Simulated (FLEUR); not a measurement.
**In3As: equation of state with LDA**

The system is In3As.

```
CELL_PARAMETERS angstrom
4.67168 0.00000 0.00000
0.00000 4.67168 0.00000
0.00000 0.00000 4.67168
ATOMIC_POSITIONS crystal
In 0.50000 0.50000 0.00000
In 0.50000 0.00000 0.50000
In 0.00000 0.50000 0.50000
As 0.00000 0.00000 0.00000
```

The cell comes from a database or a generator and needn't be the stable form of this composition.

- Program: FLEUR MaX-R8.1 (later development tree)
- Task: equation of state
- Functional: LDA
- Potentials or basis: all-electron
- Basis: FLAPW
- Kmax: 4.1 1/bohr
- k mesh: 6 × 6 × 6
- Occupations: fermi-dirac, width 0.05 eV
- Spin: no spin polarisation
- Gmax: 12.7 1/bohr
- Muffin-tin radii: In 2.66, As 2.66 bohr
- lmax: In 10, As 10
- lnonsphr: In 10, As 10
- Local orbitals a species: In 5, As 6

```yaml
Equilibrium_volume: "23.34 Å³/atom (rough: see the caveat)"
Bulk_modulus: 55 GPa (rough)
```

Energy against volume, from the lowest point:
| volume (Å³/atom) | energy (meV/atom) |
| --- | --- |
| 23.960 | 0.00 |
| 24.470 | 5.87 |
| 25.489 | 25.87 |
| 26.509 | 54.76 |
| 27.019 | 71.90 |

Caveat: the minimum lies near or beyond the end of the volumes run.
